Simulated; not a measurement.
# Y: response to strain

Aim: deform Y (equal xx and yy strain of +2 %) and compute stress, forces and field gradients with LAPW, PAW and all-electron datasets made for the crystal.

Program: an electronic-structure code. Level of theory: DFT LDA, scalar-relativistic. These are calculated values, not measurements.

### Step 1. Starting point

Symmetry: Fm-3m, No. 225, cubic system. Conventional cell: a = 4.970 Å, b = 4.970 Å, c = 4.970 Å, α = 90.00°, β = 90.00°, γ = 90.00°. Y (site symmetry m-3m) is surrounded by 12 Y at 3.51 Å.

Coordinates:

```
Y
1.0
     0.00000    2.48500    2.48500
     2.48500    0.00000    2.48500
     2.48500    2.48500    0.00000
Y
1
Cartesian
  0.0000 0.0000 0.0000
```

### Step 2. After the deformation

Space group Fm-3m before, I4/mmm after.

### Step 3. LAPW, all electrons

input.yaml

```yaml
crystal:
  lattice:
    - [0.0, 2.5347, 2.485]
    - [2.5347, 0.0, 2.485]
    - [2.5347, 2.5347, 0.0]
  atoms:
    - { symbol: "Y", position: [0.0, 0.0, 0.0] }
kpoints:
  mp_grid: { grid: [13, 13, 13] }
  band_path:
    path:
      - [0.0, 0.0, 0.0]
      - [0.0, 0.5, 0.5]
      - [0.25, 0.75, 0.5]
      - [0.0, 0.5, 0.0]
      - [0.0, 0.0, 0.0]
      - [0.5, 0.5, 0.0]
      - [0.38005, 0.61995, 0.0]
      - [-0.38005, 0.38005, 0.0]
      - [0.0, 0.0, 0.0]
    npoints: 5
scf:
  occupations: { method: fermi_dirac, width: 0.05 }
hamiltonian:
  xc: lda
  pseudopotentials: { kind: all_electron, lapw: { basis_error: 0.001 } }
output:
  forces: true
  stress: true
  eigenvalues: true
```

Command:

```console
dft run input.yaml --threads 1 --pin off --max-ram 3072MiB --backend cpu --events-out ev --progress --plain --runs-dir out
```

Log (excerpt; [...] marks lines left out):

```text
LAPW: plane waves up to 5.927 Å⁻¹, error target 1.0e-3 eV per atom; small_component_spin mean_spin; Y in spheres of 1.775 Å, 21 of its electrons in bands, Dirac shells []
[...]
Pseudopotentials: kind: all_electron
Pseudopotential: Y, LAPW, valence charge 21, Koelling and Harmon's equation, gaussian nucleus
Functional definition: SPW92
[...]
Crystal: 1 atoms, lattice volume = 31.931 Å³
Basis set: ecut = 133.83181657939497 eV, 113 PW (Γ), exchange–correlation at level 2
Bands: 15, of which v1, the nominal top of the filled ones, is band 11 counted from 1 (10 counted from 0)
Symmetry: 16 space group operations
Space group: I4/mmm (ITA 139), of the structure as read, at distance tolerance 3.2e-5 Å
k-points: 196 of 2197
[...]
SCF iter   1: F=—  HF=-92016.323989 eV  |F-HF|=—  |Δ(HF+E_count)|=         —  Δρ=6.90e-3  dr2=1.67e-2  ethr=7.83e-5  ⟨swp⟩=3.2  Hψ=19218  notcnv=0
[...]
SCF iter   7: F=-92016.304477 eV  HF=-92016.304477 eV  |F-HF|=3.29e-9  |Δ(HF+E_count)|=   3.93e-7  Δρ=5.81e-6  dr2=6.96e-9  ethr=1.05e-8  ⟨swp⟩=2.0  Hψ=8607  notcnv=0
[...]
NSCF: frozen V_eff on 41 k-points
SCF converged after 7 iterations
Free energy (F): -92016.304477 eV
[...]
E sigma→0 (E₀):  -92016.298328 eV
Entropy (-TS):   -0.012299 eV (-12.299 meV/atom)
Fermi energy:    10.958676 eV
[...]
--- Forces (eV/Å), atoms counted from 1 ---
  atom   1  Y      0.00000000    -0.00000000     0.00000000
[...]
--- Stress (GPa, compression-positive) ---
       -3.406566      -0.000000      -0.000000
       -0.000000      -3.406566       0.000000
       -0.000000       0.000000      -2.810617
  P = ⅓ Tr σ = -3.2079 GPa (-32.079 kbar)
--- Band table (eV; the first three rows and the last of 196) ---
  k-point 0: bands = ["-134.7415", "-134.7409", "-134.7391", "-134.7391", "-134.7389", "-31.5331", "-11.2607", "-11.2607", "-11.2587", "6.2145", "12.6606", "12.6606", "12.8225", "14.6356", "14.8691"]
[...]
```

It took 12 s on 1 thread of Arm Neoverse V2, shared host; peak memory 0.29 GiB.

In short: pressure -3.21 GPa; no gap.

### Step 4. PAW on the default files

input.yaml

```yaml
crystal:
  lattice:
    - [0.0, 2.5347, 2.485]
    - [2.5347, 0.0, 2.485]
    - [2.5347, 2.5347, 0.0]
  atoms:
    - { symbol: "Y", position: [0.0, 0.0, 0.0] }
kpoints:
  mp_grid: { grid: [13, 13, 13] }
scf:
  occupations: { method: fermi_dirac, width: 0.05 }
hamiltonian:
  xc: lda
  pseudopotentials: { kind: paw }
output:
  forces: true
  stress: true
  eigenvalues: true
  efg: { contact_densities: true }
```

Command:

```console
dft run input.yaml --threads 1 --pin off --max-ram 3072MiB --backend cpu --events-out ev --progress --plain --runs-dir out
```

Log (excerpt; [...] marks lines left out):

```text
Y: output.efg is read without spin–orbit coupling, which moves field gradients at and beside such atoms by some per cent and up to a factor of two; PAW files take it under magnetization.noncollinear and magnetization.spin_orbit
[...]
Pseudopotentials: kind: paw
Pseudopotential: Y, paw, valence charge 11, recommended cutoff 420 eV (normal)
[... 1 set-up line as earlier in the session ...]
[...]
Crystal: 1 atoms, lattice volume = 31.931 Å³
Basis set: ecut = 420 eV, 609 PW (Γ)
Bands: 10, of which v1, the nominal top of the filled ones, is band 6 counted from 1 (5 counted from 0)
[... 2 set-up lines as earlier in the session ...]
k-points: 196 of 2197
[...]
SCF iter   1: F=—  HF=-3745.528612 eV  |F-HF|=—  |Δ(HF+E_count)|=         —  Δρ=5.11e-3  dr2=4.53e-3  ethr=1.77e-3  ⟨swp⟩=5.5  Hψ=11510  notcnv=0
[...]
SCF converged after 6 iterations
Free energy (F): -3745.527588 eV
[...]
E sigma→0 (E₀):  -3745.521438 eV
Entropy (-TS):   -0.012300 eV (-12.300 meV/atom)
Fermi energy:    9.453580 eV
[...]
--- Forces (eV/Å), atoms counted from 1 ---
  atom   1  Y     -0.00000000     0.00000000    -0.00000000
[...]
--- Stress (GPa, compression-positive) ---
       -3.405905      -0.000000      -0.000000
       -0.000000      -3.405905       0.000000
       -0.000000       0.000000      -2.810153
  P = ⅓ Tr σ = -3.2073 GPa (-32.073 kbar)
--- PAW observables at the nuclei: V_zz in 10²¹ V/m², potentials from the cell's mean, atoms counted from 1 ---
  atom   1  Y  V_zz =    +0.139835   η = 0.0000   by run symmetry: allowed
            electrostatic potential = -5715.159565 V   contact ρ = 441947.212048 e/Å³
--- Band table (eV; the first three rows and the last of 196) ---
  k-point 0: bands = ["-33.0384", "-12.7687", "-12.7687", "-12.7666", "4.7099", "11.1557", "11.1557", "11.3175", "13.1302", "13.3637"]
[...]
```

Run time: 3.7 s. Hardware: 1 thread of Arm Neoverse V2, shared host; peak memory 0.35 GiB.

Read from it: pressure -3.21 GPa; no gap; Vzz Y 0.14 (η = 0.00) (10²¹ V/m²).

### Step 5. Datasets made for this crystal

input.yaml: that of step 4 with these lines changed.

```diff
@@ -13,3 +13,3 @@
   xc: lda
-  pseudopotentials: { kind: paw }
+  pseudopotentials: { kind: all_electron, datasets: crystal }
 output:
```

Command:

```console
dft run input.yaml --threads 1 --pin off --max-ram 3072MiB --backend cpu --events-out ev --progress --plain --runs-dir out
```

Log (excerpt; [...] marks lines left out):

```text
[...]
band count auto-derived: 11 (N_el = 11.0; filled up to band 6; 10 by the electrons, moments and atoms)
Y: output.efg is read without spin–orbit coupling, which moves field gradients at and beside such atoms by some per cent and up to a factor of two; PAW files take it under magnetization.noncollinear and magnetization.spin_orbit
[...]
[... 1 set-up line as earlier in the session ...]
Pseudopotential: Y, paw, valence charge 11, recommended cutoff 200 eV (normal), Koelling and Harmon's equation, gaussian nucleus
[... 1 set-up line as earlier in the session ...]
[...]
Crystal: 1 atoms, lattice volume = 31.931 Å³
Basis set: ecut = 200 eV, 181 PW (Γ)
Bands: 11, of which v1, the nominal top of the filled ones, is band 6 counted from 1 (5 counted from 0)
[... 2 set-up lines as earlier in the session ...]
k-points: 196 of 2197
[...]
In the spheres:  the bands' charges fall short by 3.5e-7 e at most (sound up to 1e-3)
Fermi energy:    10.958661 eV
[...]
  The terms above E_closure are by the made datasets' own strengths, without shells solved beside the bands.
--- Forces (eV/Å), atoms counted from 1 ---
  atom   1  Y      0.00000000    -0.00000000    -0.00000000
[...]
--- Stress (GPa, compression-positive) ---
       -3.406410       0.000000      -0.000000
        0.000000      -3.406410      -0.000000
       -0.000000      -0.000000      -2.810463
  P = ⅓ Tr σ = -3.2078 GPa (-32.078 kbar)
--- PAW observables at the nuclei: V_zz in 10²¹ V/m², potentials from the cell's mean, atoms counted from 1 ---
  atom   1  Y  V_zz =    +0.140442   η = 0.0000   by run symmetry: allowed
            electrostatic potential = -5711.026987 V   contact ρ = 442007.770029 e/Å³
--- Band table (eV; the first three rows and the last of 196) ---
  k-point 0: bands = ["-31.5331", "-11.2607", "-11.2607", "-11.2586", "6.2145", "12.6606", "12.6606", "12.8225", "14.6355"]
[...]
```

Wall time 7.7 s (1 thread of Arm Neoverse V2, shared host); peak memory 0.35 GiB.

Result: pressure -3.21 GPa; no gap; Vzz Y 0.14 (η = 0.00) (10²¹ V/m²).

### Step 6. Stress and forces compared

Stress (GPa, compression positive):

```
          method     xx     yy     zz    yz    xz    xy
            LAPW  -3.41  -3.41  -2.81  0.00  0.00  0.00
             PAW  -3.41  -3.41  -2.81  0.00  0.00  0.00
crystal datasets  -3.41  -3.41  -2.81  0.00  0.00  0.00
```

```
          method  pressure (GPa)  Vzz Y (10²¹ V/m²)  SCF cycles, all passes
            LAPW           -3.21                  –                       7
             PAW           -3.21               0.14                       6
crystal datasets           -3.21               0.14                       6
```

### Step 7. Summary of results

| quantity | value |
| --- | --- |
| pressure | LAPW -3.21, PAW -3.21, crystal datasets -3.21 GPa |
| largest shear or deviatoric stress (LAPW) | 0.40 GPa |

**Reading.** The largest part of the stress beyond the pressure is 0.40 GPa in size, in the zz component. No run of the undeformed cell stands beside it, so the pressure holds what the given cell had before the change. PAW: stress within 0.01 GPa of LAPW. Crystal datasets: stress within 0.01 GPa of LAPW.
